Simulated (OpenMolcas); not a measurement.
**H2Se (hydrogen selenide) at r2SCANh/ANO-RCC-VDZP (DKH1)**

What is the vertical electron affinity of H2Se (hydrogen selenide) at r2SCANh/ANO-RCC-VDZP (DKH1)? 

Program for the calculation: OpenMolcas 26.06.

**The experiment to reproduce.**

NIST CCCBDB quotes, for the gas: dipole moment 0.63 D.

The runs below are set against these values where they give the same quantity.

## Step 1: The structure to begin with

H2Se has 3 atoms, charge 0, and is taken as a singlet. SMILES: `[SeH2]`. Geometry: relaxed at PBE0-D4/def2-TZVP.

Bond lengths: Se1–H2 1.467 Å, Se1–H3 1.467 Å. Angles: H2–Se1–H3 91.2°.

## Step 2: Energy and forces at r2SCANh/ANO-RCC-VDZP (DKH1)

Contents of coord.xyz:

```xyz
3

Se     0.560660    -0.274700     0.280190
H      0.045430     1.091880     0.143880
H     -0.606090    -0.817190    -0.424060
```

Contents of job.inp:

```
&GATEWAY
Coord
coord.xyz
Basis
ANO-RCC-VDZP
Group
NoSym
&SEWARD
Relativistic
R01O00
Expert
&SCF
KSDFT
HYB_MGGA_XC_R2SCANH
PrOrbitals
1 1
&ALASKA
```

Launch:

```bash
$ export MOLCAS_MEM=1860
$ pymolcas job.inp > job.log
```

The program printed:

```text
--- Start Module: gateway ---
[...]
--- Stop Module: gateway /rc=_RC_ALL_IS_WELL_ ---
[...]
 ###    WARNING:  EXPERT option is ON!                                       ###
 ###############################################################################
               SEWARD will generate:
[...]
      Basis functions           37
[...]
--- Start Module: scf ---
[...]
       Convergence after  11 Iterations
[...]
::    Total KS-DFT energy                           -2437.3820042020
[...]
      Total spin, S                                     0.0000000000
[...]
      Total electronic charge=   36.000000
      Total            charge=   -0.000000
[...]
      Dipole Moment (debye):
      Origin of the operator (angstrom)=    0.5400   -0.2646    0.2699
                   X= -5.8111E-01               Y=  2.8472E-01               Z= -2.9041E-01           Total=  7.0929E-01
      Quadrupole Moment (debye*angstrom):
[...]
--- Stop Module: scf /rc=_RC_ALL_IS_WELL_ ---
[...]
--- Start Module: alaska ---
[...]
 *              Molecular gradients               *
 **************************************************
  Irreducible representation: a
 ------------------------------------------------------------------------------------------
                              X                       Y                       Z
 ------------------------------------------------------------------------------------------
  SE1              -3.21418049580657E-03    1.56968294953241E-03   -1.60682454318195E-03
  H2                1.33641866359913E-03   -1.57132983691000E-03    5.68184518140114E-04
  H3                1.87776183218791E-03    1.64688740778018E-06    1.03864002504839E-03
 ------------------------------------------------------------------------------------------
--- Stop Module: alaska /rc=_RC_ALL_IS_WELL_ ---
[...]
```

Wall time 7.2 s (1 thread of Arm Neoverse V1, shared host); peak memory 0.41 GiB.

## Step 3: The doublet anion, same level

coord.xyz is that of step 2.

Contents of job.input:

```
* H2Se Kohn-Sham DFT
&GATEWAY
Coord
coord.xyz
Basis
ANO-RCC-VDZP
Group
NoSym
&SEWARD
Relativistic
R01O00
Expert
&SCF
UHF
Charge
-1
Spin
2
KSDFT
HYB_MGGA_XC_R2SCANH
PrOrbitals
1 1
&ALASKA
```

Launch:

```bash
$ export MOLCAS_MEM=1860
$ pymolcas job.input > job.log
```

The program printed:

```text
--- Start Module: gateway ---
[...]
--- Stop Module: gateway /rc=_RC_ALL_IS_WELL_ ---
[...]
 ###    WARNING:  EXPERT option is ON!                                       ###
 ###############################################################################
               SEWARD will generate:
[...]
      Basis functions           37
[...]
--- Start Module: scf ---
[...]
       Convergence after  14 Iterations
[...]
::    Total KS-DFT energy                           -2437.3354055852
[...]
      Total spin, S                                     0.5013321327
[...]
      Total electronic charge=   37.000000
      Total            charge=   -1.000000
[...]
      Dipole Moment (debye):
      Origin of the operator (angstrom)=    0.5400   -0.2646    0.2699
                   X=  1.1277E+00               Y= -5.5253E-01               Z=  5.6355E-01           Total=  1.3764E+00
      Center of Charge (angstrom)
[...]
--- Stop Module: scf /rc=_RC_ALL_IS_WELL_ ---
[...]
--- Start Module: alaska ---
[...]
 *              Molecular gradients               *
 **************************************************
  Irreducible representation: a
 ------------------------------------------------------------------------------------------
                              X                       Y                       Z
 ------------------------------------------------------------------------------------------
  SE1              -1.28047702083171E-01    6.27292812764253E-02   -6.39919841896615E-02
  H2                3.38145632207572E-02   -1.19872847594717E-01    5.66322296507760E-03
  H3                9.42331388624043E-02    5.71435663183248E-02    5.83287612245886E-02
 ------------------------------------------------------------------------------------------
--- Stop Module: alaska /rc=_RC_ALL_IS_WELL_ ---
[...]
```

It took 8.7 s on 1 thread of Arm Neoverse V1, shared host; peak memory 0.41 GiB.

## Step 4: Results

At r2SCANh/ANO-RCC-VDZP (DKH1):

| quantity | value |
| --- | --- |
| singlet H2Se: total energy | -2437.38200 Eh |
| singlet H2Se: dipole moment | 0.71 D |
| singlet H2Se: HOMO energy | -6.55 eV |
| singlet H2Se: LUMO energy | -0.13 eV |
| singlet H2Se: HOMO–LUMO gap | 6.43 eV |
| singlet H2Se: largest force on an atom | 0.202 eV/Å |
| doublet anion: total energy | -2437.33541 Eh |
| doublet anion: HOMO energy (highest over α and β) | 2.90 eV |
| doublet anion: LUMO energy (lowest over α and β) | 4.62 eV |
| doublet anion: ⟨S²⟩ | 0.753 |
| vertical electron affinity (to the doublet anion) | -1.268 eV |

In words: This program's gradients are faulty for this kind of reference, so any forces in the log (doublet anion) can't be trusted; the energy can. The anion lies 1.27 eV (122 kJ/mol) above the neutral: the electron isn't bound at this level, and such a value depends on the basis. Without diffuse functions anions come out too high. At r2SCANh/ANO-RCC-VDZP: Experiment gives 0.63 D for the dipole moment (NIST CCCBDB), so the computed value is 0.08 D (13 %) too high. The HOMO (doublet anion) lies at positive energy, 2.90 eV; only total energies tell whether the electron is bound.
